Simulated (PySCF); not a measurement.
# SiF₄: fields and orbitals, part 4 of 4

Aim: take SiF₄ and localise its valence orbitals, analyse its density (charges, bond critical points, surface potential), pull one bond apart with RHF, UHF and CASSCF, see where an electron leaves and enters and compute its lowest excited states.

PySCF 2.14.0; Gaussian basis, gas phase.

**8. Removing and adding an electron (HF/cc-pvdz)**

input.py

```python
import numpy as np
from pyscf import gto, scf, dft
from pyscf.scf import atom_ks, atom_hf
from scipy.linalg import block_diag

def solve(mol, dm0=None, hcore=None):
    mf = scf.UHF(mol) if mol.spin else scf.RHF(mol)
    mf = mf.density_fit(auxbasis='def2-universal-jkfit')
    mf.conv_tol, mf.max_cycle = 1e-8, 80
    if hcore is not None:
        mf.get_hcore = lambda *args: hcore
    mf.kernel(dm0)
    if not mf.converged:
        mf = mf.newton().run(mf.mo_coeff, mf.mo_occ, max_cycle=30)
    assert mf.converged, 'SCF not converged'
    return mf

mol = gto.M(atom='''
F      0.90491    -0.93726     0.86873
Si     0.00001    -0.00019     0.00008
F      0.90491     0.93741    -0.86879
F     -0.90492    -0.86944    -0.93655
F     -0.90492     0.86959     0.93649
''', basis='cc-pvdz', charge=0, spin=0, verbose=4)
mf = solve(mol)
out = dict(e0=mf.e_tot, dm0=mf.make_rdm1(), c=mf.mo_coeff, occ=mf.mo_occ, eps=mf.mo_energy)
for name, dq, spin in [('cation', 1, 1), ('anion', -1, 1)]:
    ion = mol.copy().set(charge=mol.charge + dq, spin=spin).build()
    mi = solve(ion)
    if spin and dq > 0 and mol.nao < 130:
        c, _, stable, _ = mi.stability(return_status=True)
        if not stable:
            mi = solve(ion, mi.make_rdm1(c, mi.mo_occ))
    print(name, 'vertical energy change / eV', (mi.e_tot - mf.e_tot) * 27.211386)
    out.update({'e_' + name: mi.e_tot, 'dm_' + name: mi.make_rdm1(), 's2_' + name: mi.spin_square()[0], 'eps_' + name: mi.mo_energy, 'occ_' + name: mi.mo_occ})
# spherically averaged free atoms, for the promolecule
atm = scf.atom_hf.get_atm_nrhf(mol)
pro = block_diag(*[(atm[a[0]][2] * atm[a[0]][3]) @ atm[a[0]][2].T for a in mol._atom])
np.savez('result.npz', pro=pro, **out)
```

Run with:

```
> OMP_NUM_THREADS=1 python input.py
```

What it wrote:

```text
[ENV] PYSCF_TMPDIR <dir>
[ENV] PYSCF_MAX_MEMORY 1650
[INPUT] verbose = 4
[INPUT] num. atoms = 5
[INPUT] num. electrons = 50
[INPUT] charge = 0
[INPUT] spin (= nelec alpha-beta = 2S) = 0
[INPUT] symmetry False subgroup None
[INPUT] Mole.unit = angstrom
[INPUT] Symbol           X                Y                Z      unit          X                Y                Z       unit  Magmom
[INPUT]  1 F      0.904910000000  -0.937260000000   0.868730000000 AA    1.710032067380  -1.771164707510   1.641661776193 Bohr   0.0
[INPUT]  2 Si     0.000010000000  -0.000190000000   0.000080000000 AA    0.000018897261  -0.000359047964   0.000151178090 Bohr   0.0
[INPUT]  3 F      0.904910000000   0.937410000000  -0.868790000000 AA    1.710032067380   1.771448166429  -1.641775159761 Bohr   0.0
[INPUT]  4 F     -0.904920000000  -0.869440000000  -0.936550000000 AA   -1.710050964641  -1.643003481742  -1.769823001961 Bohr   0.0
[INPUT]  5 F     -0.904920000000   0.869590000000   0.936490000000 AA   -1.710050964641   1.643286940661   1.769709618394 Bohr   0.0

nuclear repulsion = 270.89215240731
number of shells = 25
number of NR pGTOs = 145
number of NR cGTOs = 74
basis = cc-pvdz
ecp = {}

******** <class 'pyscf.df.df_jk.DFRHF'> ********
method = DFRHF
initial guess = minao
damping factor = 0
level_shift factor = 0
DIIS = <class 'pyscf.scf.diis.CDIIS'>
diis_start_cycle = 1
diis_space = 8
diis_damp = 0
SCF conv_tol = 1e-08
SCF conv_tol_grad = None
SCF max_cycles = 80
direct_scf = False
Set gradient conv threshold to 0.0001
Initial guess from minao.
******** <class 'pyscf.df.df.DF'> ********
auxbasis = def2-universal-jkfit
init E= -687.306232345131
[... the frontier-level lines of each cycle are left out ...]
cycle= 1 E= -686.823009846928  delta_E= 0.483  |g|= 0.795  |ddm|= 1.89
cycle= 2 E= -686.907787244591  delta_E= -0.0848  |g|= 0.419  |ddm|= 0.802
cycle= 3 E= -686.934658581572  delta_E= -0.0269  |g|= 0.0402  |ddm|= 0.224
cycle= 4 E= -686.93496878866  delta_E= -0.00031  |g|= 0.00578  |ddm|= 0.0297
cycle= 5 E= -686.934980737159  delta_E= -1.19e-05  |g|= 0.000654  |ddm|= 0.00916
cycle= 6 E= -686.93498090751  delta_E= -1.7e-07  |g|= 0.000125  |ddm|= 0.000934
cycle= 7 E= -686.934980915454  delta_E= -7.94e-09  |g|= 2.12e-05  |ddm|= 0.000201
Extra cycle  E= -686.934980915633  delta_E= -1.79e-10  |g|= 8.93e-06  |ddm|= 2.13e-05
converged SCF energy = -686.934980915633

******** <class 'pyscf.df.df_jk.DFUHF'> ********
method = DFUHF
initial guess = minao
damping factor = 0
level_shift factor = 0
DIIS = <class 'pyscf.scf.diis.CDIIS'>
diis_start_cycle = 1
diis_space = 8
diis_damp = 0
SCF conv_tol = 1e-08
SCF conv_tol_grad = None
SCF max_cycles = 80
direct_scf = False
number electrons alpha = 25  beta = 24
Set gradient conv threshold to 0.0001
******** <class 'pyscf.df.df.DF'> ********
auxbasis = def2-universal-jkfit
init E= -687.30623234513



cycle= 1 E= -686.189212816631  delta_E= 1.12  |g|= 0.479  |ddm|= 1.44
cycle= 2 E= -686.283297159524  delta_E= -0.0941  |g|= 0.181  |ddm|= 0.575
cycle= 3 E= -686.296064280544  delta_E= -0.0128  |g|= 0.0725  |ddm|= 0.132
cycle= 4 E= -686.300124075949  delta_E= -0.00406  |g|= 0.0356  |ddm|= 0.0577
cycle= 5 E= -686.305292747436  delta_E= -0.00517  |g|= 0.0447  |ddm|= 0.0932
cycle= 6 E= -686.30542044303  delta_E= -0.000128  |g|= 0.0446  |ddm|= 0.00211
cycle= 7 E= -686.30429363582  delta_E= 0.00113  |g|= 0.0429  |ddm|= 0.0199
cycle= 8 E= -686.295519124854  delta_E= 0.00877  |g|= 0.021  |ddm|= 0.239
cycle= 9 E= -686.29507546302  delta_E= 0.000444  |g|= 0.0179  |ddm|= 0.0804
cycle= 10 E= -686.295718148194  delta_E= -0.000643  |g|= 0.0211  |ddm|= 0.0279
cycle= 11 E= -686.295444094771  delta_E= 0.000274  |g|= 0.0191  |ddm|= 0.0128
cycle= 12 E= -686.294828899645  delta_E= 0.000615  |g|= 0.016  |ddm|= 0.0545
cycle= 13 E= -686.294785530482  delta_E= 4.34e-05  |g|= 0.013  |ddm|= 0.0261
cycle= 14 E= -686.294624071561  delta_E= 0.000161  |g|= 0.0143  |ddm|= 0.0304
cycle= 15 E= -686.294050303683  delta_E= 0.000574  |g|= 0.00613  |ddm|= 0.0777
cycle= 16 E= -686.294017400764  delta_E= 3.29e-05  |g|= 0.00361  |ddm|= 0.0227
cycle= 17 E= -686.294038323182  delta_E= -2.09e-05  |g|= 0.00275  |ddm|= 0.0145
...
cycle= 17 E= -686.33127554101  delta_E= -1.99e-05  |g|= 0.00113  |ddm|= 0.0124
cycle= 18 E= -686.331281007648  delta_E= -5.47e-06  |g|= 0.00104  |ddm|= 0.00611
cycle= 19 E= -686.331284512159  delta_E= -3.5e-06  |g|= 0.000609  |ddm|= 0.00452
cycle= 20 E= -686.331287128359  delta_E= -2.62e-06  |g|= 0.000425  |ddm|= 0.0037
cycle= 21 E= -686.331288132415  delta_E= -1e-06  |g|= 0.000305  |ddm|= 0.00229
cycle= 22 E= -686.331288524097  delta_E= -3.92e-07  |g|= 0.000266  |ddm|= 0.000997
cycle= 23 E= -686.331288876169  delta_E= -3.52e-07  |g|= 0.000234  |ddm|= 0.00113
cycle= 24 E= -686.331289165709  delta_E= -2.9e-07  |g|= 0.000208  |ddm|= 0.000891
cycle= 25 E= -686.331289623601  delta_E= -4.58e-07  |g|= 0.000178  |ddm|= 0.00145
cycle= 26 E= -686.331290285502  delta_E= -6.62e-07  |g|= 0.00012  |ddm|= 0.00271
cycle= 27 E= -686.331290674818  delta_E= -3.89e-07  |g|= 5.31e-05  |ddm|= 0.00306
cycle= 28 E= -686.331290716543  delta_E= -4.17e-08  |g|= 3.01e-05  |ddm|= 0.00112
cycle= 29 E= -686.331290719481  delta_E= -2.94e-09  |g|= 1.07e-05  |ddm|= 0.00025
Extra cycle  E= -686.331290719639  delta_E= -1.58e-10  |g|= 7.45e-06  |ddm|= 1.38e-05
converged SCF energy = -686.331290719639  <S^2> = 0.82179071  2S+1 = 2.0705465
cation vertical energy change / eV 16.427246947620134

******** <class 'pyscf.df.df_jk.DFUHF'> ********
method = DFUHF
initial guess = minao
damping factor = 0
level_shift factor = 0
DIIS = <class 'pyscf.scf.diis.CDIIS'>
diis_start_cycle = 1
diis_space = 8
diis_damp = 0
SCF conv_tol = 1e-08
SCF conv_tol_grad = None
SCF max_cycles = 80
direct_scf = False
number electrons alpha = 26  beta = 25
Set gradient conv threshold to 0.0001
******** <class 'pyscf.df.df.DF'> ********
auxbasis = def2-universal-jkfit
init E= -687.30623234513


cycle= 1 E= -686.661875818119  delta_E= 0.644  |g|= 0.585  |ddm|= 2.91
cycle= 2 E= -686.740366684829  delta_E= -0.0785  |g|= 0.341  |ddm|= 0.853
cycle= 3 E= -686.774917085501  delta_E= -0.0346  |g|= 0.0189  |ddm|= 0.206
cycle= 4 E= -686.775409211086  delta_E= -0.000492  |g|= 0.00656  |ddm|= 0.191
cycle= 5 E= -686.775474459817  delta_E= -6.52e-05  |g|= 0.00303  |ddm|= 0.072
cycle= 6 E= -686.775495262724  delta_E= -2.08e-05  |g|= 0.000704  |ddm|= 0.0622
cycle= 7 E= -686.775495859055  delta_E= -5.96e-07  |g|= 0.000157  |ddm|= 0.00889
cycle= 8 E= -686.775495891835  delta_E= -3.28e-08  |g|= 4.92e-05  |ddm|= 0.00138
cycle= 9 E= -686.77549589551  delta_E= -3.67e-09  |g|= 2.25e-05  |ddm|= 0.000234
Extra cycle  E= -686.775495896097  delta_E= -5.87e-10  |g|= 1.55e-05  |ddm|= 0.000101
converged SCF energy = -686.775495896097  <S^2> = 0.75424933  2S+1 = 2.0042448
anion vertical energy change / eV 4.3398084278168465
Spherically averaged atomic HF for {'Si', 'F'}

******** <class 'pyscf.scf.atom_hf.AtomSphAverageRHF'> ********
method = AtomSphAverageRHF
initial guess = minao
damping factor = 0
level_shift factor = 0
DIIS = <class 'pyscf.scf.diis.CDIIS'>
diis_start_cycle = 1
diis_space = 8
diis_damp = 0
SCF conv_tol = 1e-09
SCF conv_tol_grad = None
SCF max_cycles = 50
direct_scf = True
direct_scf_tol = 1e-13
atom = F
Set gradient conv threshold to 3.16228e-05
init E= -99.0104601259712
cycle= 1 E= -99.0268653974123  delta_E= -0.0164  |g|=    0  |ddm|= 0.0196
cycle= 2 E= -99.0268906345715  delta_E= -2.52e-05  |g|=    0  |ddm|= 0.00981
cycle= 3 E= -99.0268960257449  delta_E= -5.39e-06  |g|=    0  |ddm|= 0.00306
cycle= 4 E= -99.0268960563136  delta_E= -3.06e-08  |g|=    0  |ddm|= 0.000364
cycle= 5 E= -99.0268960563168  delta_E= -3.21e-12  |g|=    0  |ddm|= 3e-06
Extra cycle  E= -99.0268960563168  delta_E= 2.84e-14  |g|=    0  |ddm|= 1.33e-09
Atomic HF for atom  F  converged. SCF energy = -99.0268960563168

******** <class 'pyscf.scf.atom_hf.AtomSphAverageRHF'> ********
method = AtomSphAverageRHF
initial guess = minao
damping factor = 0
level_shift factor = 0
DIIS = <class 'pyscf.scf.diis.CDIIS'>
diis_start_cycle = 1
diis_space = 8
diis_damp = 0
SCF conv_tol = 1e-09
SCF conv_tol_grad = None
SCF max_cycles = 50
direct_scf = True
direct_scf_tol = 1e-13
atom = Si
Set gradient conv threshold to 3.16228e-05
init E= -288.594779491576
cycle= 1 E= -288.621800137071  delta_E= -0.027  |g|=    0  |ddm|= 0.362
cycle= 2 E= -288.622455842216  delta_E= -0.000656  |g|=    0  |ddm|= 0.0898
cycle= 3 E= -288.622478263966  delta_E= -2.24e-05  |g|=    0  |ddm|= 0.00941
cycle= 4 E= -288.622478985369  delta_E= -7.21e-07  |g|=    0  |ddm|= 0.00447
cycle= 5 E= -288.622478985872  delta_E= -5.03e-10  |g|=    0  |ddm|= 7.64e-05
Extra cycle  E= -288.622478985872  delta_E= -1.14e-13  |g|=    0  |ddm|= 2.22e-06
Atomic HF for atom  Si  converged. SCF energy = -288.622478985872
```

Run time: 6 s. Hardware: 1 thread of Intel Xeon 6975P-C (Granite Rapids), shared host; peak memory 0.3 GiB.

**9. Excited states (BHandHLYP/def2-svpd)**

input.py

```python
import numpy as np
from pyscf import gto, scf, dft, tdscf
from pyscf.scf import atom_ks, atom_hf
from scipy.linalg import block_diag

def solve(mol, dm0=None, hcore=None):
    mf = (dft.UKS if mol.spin else dft.RKS)(mol, xc='bhandhlyp')
    mf.grids.level = 3
    mf = mf.density_fit(auxbasis='def2-universal-jkfit')
    mf.conv_tol, mf.max_cycle = 1e-8, 80
    if hcore is not None:
        mf.get_hcore = lambda *args: hcore
    mf.kernel(dm0)
    if not mf.converged:
        mf = mf.newton().run(mf.mo_coeff, mf.mo_occ, max_cycle=30)
    assert mf.converged, 'SCF not converged'
    return mf

mol = gto.M(atom='''
F      0.90491    -0.93726     0.86873
Si     0.00001    -0.00019     0.00008
F      0.90491     0.93741    -0.86879
F     -0.90492    -0.86944    -0.93655
F     -0.90492     0.86959     0.93649
''', basis='def2-svpd', charge=0, spin=0, verbose=4)
mf = solve(mol)
td = mf.TDA()
td.nstates, td.singlet, td.conv_tol = 4, True, 1e-5
td.kernel()
td.analyze()
x, y = np.array([p[0] for p in td.xy]), np.array([p[1] + 0 * p[0] for p in td.xy])
f, mu = td.oscillator_strength(), td.transition_dipole()
nto = [td.get_nto(state=i + 1, verbose=4) for i in range(len(td.e))]
# spherically averaged free atoms, for the promolecule
atm = atom_ks.get_atm_nrks(mol, xc='bhandhlyp')
pro = block_diag(*[(atm[a[0]][2] * atm[a[0]][3]) @ atm[a[0]][2].T for a in mol._atom])
np.savez('result.npz', e=td.e, f=f, ok=td.converged, w=[n[0] for n in nto], nto=[n[1] for n in nto], x=x, y=y, c=mf.mo_coeff, occ=mf.mo_occ, eps=mf.mo_energy, pro=pro, mu=mu)
```

Run with:

```
> OMP_NUM_THREADS=1 python input.py
```

What it wrote:

```text
[ENV] PYSCF_TMPDIR <dir>
[ENV] PYSCF_MAX_MEMORY 1650
[INPUT] verbose = 4
[INPUT] num. atoms = 5
[INPUT] num. electrons = 50
[INPUT] charge = 0
[INPUT] spin (= nelec alpha-beta = 2S) = 0
[INPUT] symmetry False subgroup None
[INPUT] Mole.unit = angstrom
[INPUT] Symbol           X                Y                Z      unit          X                Y                Z       unit  Magmom
[INPUT]  1 F      0.904910000000  -0.937260000000   0.868730000000 AA    1.710032067380  -1.771164707510   1.641661776193 Bohr   0.0
[INPUT]  2 Si     0.000010000000  -0.000190000000   0.000080000000 AA    0.000018897261  -0.000359047964   0.000151178090 Bohr   0.0
[INPUT]  3 F      0.904910000000   0.937410000000  -0.868790000000 AA    1.710032067380   1.771448166429  -1.641775159761 Bohr   0.0
[INPUT]  4 F     -0.904920000000  -0.869440000000  -0.936550000000 AA   -1.710050964641  -1.643003481742  -1.769823001961 Bohr   0.0
[INPUT]  5 F     -0.904920000000   0.869590000000   0.936490000000 AA   -1.710050964641   1.643286940661   1.769709618394 Bohr   0.0

nuclear repulsion = 270.89215240731
number of shells = 46
number of NR pGTOs = 174
number of NR cGTOs = 116
basis = def2-svpd
ecp = {}

******** <class 'pyscf.df.df_jk.DFRKS'> ********
method = DFRKS
initial guess = minao
damping factor = 0
level_shift factor = 0
DIIS = <class 'pyscf.scf.diis.CDIIS'>
diis_start_cycle = 1
diis_space = 8
diis_damp = 0
SCF conv_tol = 1e-08
SCF conv_tol_grad = None
SCF max_cycles = 80
direct_scf = False
XC library pyscf.dft.libxc version 7.0.0
    S. Lehtola, C. Steigemann, M. J.T. Oliveira, and M. A.L. Marques.,  SoftwareX 7, 1–5 (2018)
XC functionals = bhandhlyp
    A. D. Becke.,  J. Chem. Phys. 98, 1372 (1993)
    Defined through Gaussian implementation.
radial grids:
    Treutler-Ahlrichs [JCP 102, 346 (1995); DOI:10.1063/1.469408] (M4) radial grids

becke partition: Becke, JCP 88, 2547 (1988); DOI:10.1063/1.454033
pruning grids: <function nwchem_prune at 0x7a2601067600>
grids dens level: 3
symmetrized grids: False
atomic radii adjust function: <function treutler_atomic_radii_adjust at 0x7a2601067ba0>
small_rho_cutoff = 0
Set gradient conv threshold to 0.0001
[... 1 set-up line as earlier in the session ...]
tot grids = 76232
******** <class 'pyscf.df.df.DF'> ********
auxbasis = def2-universal-jkfit
init E= -688.997141888591
  HOMO = -0.590033934761787  LUMO = -0.0356208088063514  gap/eV = 15.08635
cycle= 1 E= -688.483094586777  delta_E= 0.514  |g|= 0.829  |ddm|= 3.46
  HOMO = -0.492964419543999  LUMO = 0.0043192857434402  gap/eV = 13.53178
cycle= 2 E= -688.48284318373  delta_E= 0.000251  |g|= 0.864  |ddm|= 2.27
  HOMO = -0.565495691395734  LUMO = 0.00345881164296946  gap/eV = 15.48204
cycle= 3 E= -688.598174343245  delta_E= -0.115  |g|= 0.04  |ddm|= 0.804
  HOMO = -0.556336321301605  LUMO = 0.00742635757955634  gap/eV = 15.34076
cycle= 4 E= -688.598420767678  delta_E= -0.000246  |g|= 0.00547  |ddm|= 0.0801
  HOMO = -0.556775731361487  LUMO = 0.00725389145412425  gap/eV = 15.34803
cycle= 5 E= -688.59842754732  delta_E= -6.78e-06  |g|= 0.000311  |ddm|= 0.0225
  HOMO = -0.556799305887405  LUMO = 0.00723063487117992  gap/eV = 15.34804
cycle= 6 E= -688.598427570572  delta_E= -2.33e-08  |g|= 5.91e-05  |ddm|= 0.00166
  HOMO = -0.556806313231783  LUMO = 0.00722892942264286  gap/eV = 15.34818
cycle= 7 E= -688.598427570923  delta_E= -3.51e-10  |g|= 4.37e-05  |ddm|= 0.000152
  HOMO = -0.556801819570612  LUMO = 0.00722895506541965  gap/eV = 15.34806
Extra cycle  E= -688.598427570838  delta_E= 8.5e-11  |g|= 4.99e-05  |ddm|= 6.15e-05
converged SCF energy = -688.598427570838

******** <class 'pyscf.tdscf.rks.TDA'> for <class 'pyscf.df.df_jk.DFRKS'> ********
nstates = 4 singlet
deg_eia_thresh = 1.000e-03
wfnsym = None
conv_tol = 1e-05
eigh lindep = 1e-12
eigh level_shift = 0
eigh max_cycle = 100

Excitation energies (eV)
[12.0936093  12.0944323  12.09565098 13.24055638]

** Singlet excitation energies and oscillator strengths **
Excited State   1:     12.09361 eV    102.52 nm  f=0.0000
      25 -> 26        0.66597
      25 -> 33       -0.16809
Excited State   2:     12.09443 eV    102.51 nm  f=0.0000
      24 -> 26       -0.66591
      24 -> 33        0.16810
Excited State   3:     12.09565 eV    102.50 nm  f=0.0000
      23 -> 26       -0.66732
      23 -> 33        0.16846
Excited State   4:     13.24056 eV     93.64 nm  f=0.2637
      19 -> 27        0.10441
      20 -> 26        0.19147
      21 -> 26        0.27414
      22 -> 26        0.58008
      22 -> 33       -0.11647

** Transition electric dipole moments (AU) **
state          X           Y           Z        Dip. S.      Osc.
  1        -0.0011      0.0002     -0.0001      0.0000      0.0000
  2         0.0005     -0.0011      0.0004      0.0000      0.0000
  3        -0.0002      0.0006      0.0011      0.0000      0.0000
  4         0.1052     -0.1490     -0.8830      0.8129      0.2637

** Transition velocity dipole moments (imaginary part, AU) **
state          X           Y           Z        Dip. S.      Osc.
  1        -0.0005      0.0001     -0.0001      0.0000      0.0000
  2         0.0002     -0.0006      0.0002      0.0000      0.0000
  3        -0.0001      0.0003      0.0005      0.0000      0.0000
  4         0.0469     -0.0664     -0.3935      0.1615      0.2212

** Transition magnetic dipole moments (imaginary part, AU) **
state          X           Y           Z
  1        -0.5282      0.1472     -0.9769
  2        -0.2545      1.0503      0.2956
  3        -0.9550     -0.3613      0.4615
  4        -0.0022     -0.0008      0.0015
State 1: 12.0936 eV  NTO largest component 0.9538414785400182
    occ-NTO: 0.997984 (MO #25)
    vir-NTO: 0.966351 (MO #26)
State 2: 12.0944 eV  NTO largest component 0.9512867836023539
    occ-NTO: 0.997821 (MO #24)
    vir-NTO: 0.967653 (MO #26)
State 3: 12.0957 eV  NTO largest component 0.9547964031917846
    occ-NTO: 0.999876 (MO #23)
    vir-NTO: 0.965868 (MO #26)
State 4: 13.2406 eV  NTO largest component 0.9361777969703586
    occ-NTO: 0.409218 (MO #21) + 0.865410 (MO #22)
    vir-NTO: 0.979480 (MO #26)
Spherically averaged atomic KS for {'Si', 'F'}

******** <class 'pyscf.scf.atom_ks.AtomSphAverageRKS'> ********
method = AtomSphAverageRKS
initial guess = vsap
damping factor = 0
level_shift factor = 0
diis_start_cycle = 1
diis_space = 12
SCF conv_tol = 1e-09
SCF conv_tol_grad = None
SCF max_cycles = 50
direct_scf = True
direct_scf_tol = 1e-13
XC library pyscf.dft.libxc version 7.0.0
    S. Lehtola, C. Steigemann, M. J.T. Oliveira, and M. A.L. Marques.,  SoftwareX 7, 1–5 (2018)
XC functionals = bhandhlyp
    A. D. Becke.,  J. Chem. Phys. 98, 1372 (1993)
    Defined through Gaussian implementation.
radial grids:
    Treutler-Ahlrichs [JCP 102, 346 (1995); DOI:10.1063/1.469408] (M4) radial grids

becke partition: Becke, JCP 88, 2547 (1988); DOI:10.1063/1.454033
pruning grids: <function nwchem_prune at 0x7a2601067600>
grids dens level: 3
symmetrized grids: False
atomic radii adjust function: <function treutler_atomic_radii_adjust at 0x7a2601067ba0>
User specified grid scheme (100, 434)
small_rho_cutoff = 0
Set gradient conv threshold to 3.16228e-05
tot grids = 25232
init E= 171.454752824474
cycle= 1 E= 171.450922720293  delta_E= -0.00383  |g|=    0  |ddm|= 0.181
cycle= 2 E= 171.45010379328  delta_E= -0.000819  |g|=    0  |ddm|= 0.113
cycle= 3 E= 171.448423073105  delta_E= -0.00168  |g|=    0  |ddm|= 0.0574
cycle= 4 E= 171.448415680899  delta_E= -7.39e-06  |g|=    0  |ddm|= 0.0106
cycle= 5 E= 171.44840111296  delta_E= -1.46e-05  |g|=    0  |ddm|= 0.00537
cycle= 6 E= 171.448401049335  delta_E= -6.36e-08  |g|=    0  |ddm|= 0.000989
cycle= 7 E= 171.448400924012  delta_E= -1.25e-07  |g|=    0  |ddm|= 0.000497
cycle= 8 E= 171.448400923472  delta_E= -5.4e-10  |g|=    0  |ddm|= 9.13e-05
Extra cycle  E= 171.448400923112  delta_E= -3.6e-10  |g|=    0  |ddm|= 7.48e-05
Atomic HF for atom  F  converged. SCF energy = 171.448400923112

******** <class 'pyscf.scf.atom_ks.AtomSphAverageRKS'> ********
method = AtomSphAverageRKS
initial guess = vsap
damping factor = 0
level_shift factor = 0
diis_start_cycle = 1
diis_space = 12
SCF conv_tol = 1e-09
SCF conv_tol_grad = None
SCF max_cycles = 50
direct_scf = True
direct_scf_tol = 1e-13
XC library pyscf.dft.libxc version 7.0.0
    S. Lehtola, C. Steigemann, M. J.T. Oliveira, and M. A.L. Marques.,  SoftwareX 7, 1–5 (2018)
XC functionals = bhandhlyp
    A. D. Becke.,  J. Chem. Phys. 98, 1372 (1993)
    Defined through Gaussian implementation.
radial grids:
    Treutler-Ahlrichs [JCP 102, 346 (1995); DOI:10.1063/1.469408] (M4) radial grids

becke partition: Becke, JCP 88, 2547 (1988); DOI:10.1063/1.454033
pruning grids: <function nwchem_prune at 0x7a2601067600>
grids dens level: 3
symmetrized grids: False
atomic radii adjust function: <function treutler_atomic_radii_adjust at 0x7a2601067ba0>
User specified grid scheme (100, 434)
small_rho_cutoff = 0
Set gradient conv threshold to 3.16228e-05
tot grids = 24008
init E= -18.262408331932
cycle= 1 E= -18.265626137527  delta_E= -0.00322  |g|=    0  |ddm|= 0.353
cycle= 2 E= -18.2656469397495  delta_E= -2.08e-05  |g|=    0  |ddm|= 0.0588
cycle= 3 E= -18.2656473195458  delta_E= -3.8e-07  |g|=    0  |ddm|= 0.00574
cycle= 4 E= -18.2656473327341  delta_E= -1.32e-08  |g|=    0  |ddm|= 0.00126
cycle= 5 E= -18.2656473334796  delta_E= -7.46e-10  |g|=    0  |ddm|= 0.000139
Extra cycle  E= -18.2656473335369  delta_E= -5.74e-11  |g|=    0  |ddm|= 5.59e-05
Atomic HF for atom  Si  converged. SCF energy = -18.2656473335369
```

It took 77 s on 1 thread of Intel Xeon 6975P-C (Granite Rapids), shared host; peak memory 0.59 GiB.

**10. Post-processing**

TDA singlet states:

```csv
state,energy (eV),f,leading pair's weight
S1,12.09,0.000,0.95
S2,12.09,0.000,0.95
S3,12.10,0.000,0.95
S4,13.24,0.264,0.94
```

**11. Outcome**

This closing draws on all 4 parts.

| quantity | value |
| --- | --- |
| localised occupied orbitals above −45 eV (B3LYP/def2-svpd) | 16 |
| dipole moment (PBE0/def2-svpd) | 0.00 D |
| HOMO, LUMO (PBE0/def2-svpd) | -12.99, -0.35 eV |
| cost of the stretch to 4.7 Å, CASSCF and RHF (def2-svpd) | 5.9 and 10.6 eV |
| lowest singlet excitation (BHandHLYP/def2-svpd) | 12.09 eV |

In words: At PBE0/def2-svpd: The highest Hirshfeld charge is on Si2 (+0.68 e), the lowest on F1, F3, F4 and F5 (−0.17 e). RHF rises too steeply at long distance, since it keeps both electrons in one orbital and so mixes in ionic fragments. The geometry was not optimised at these levels.
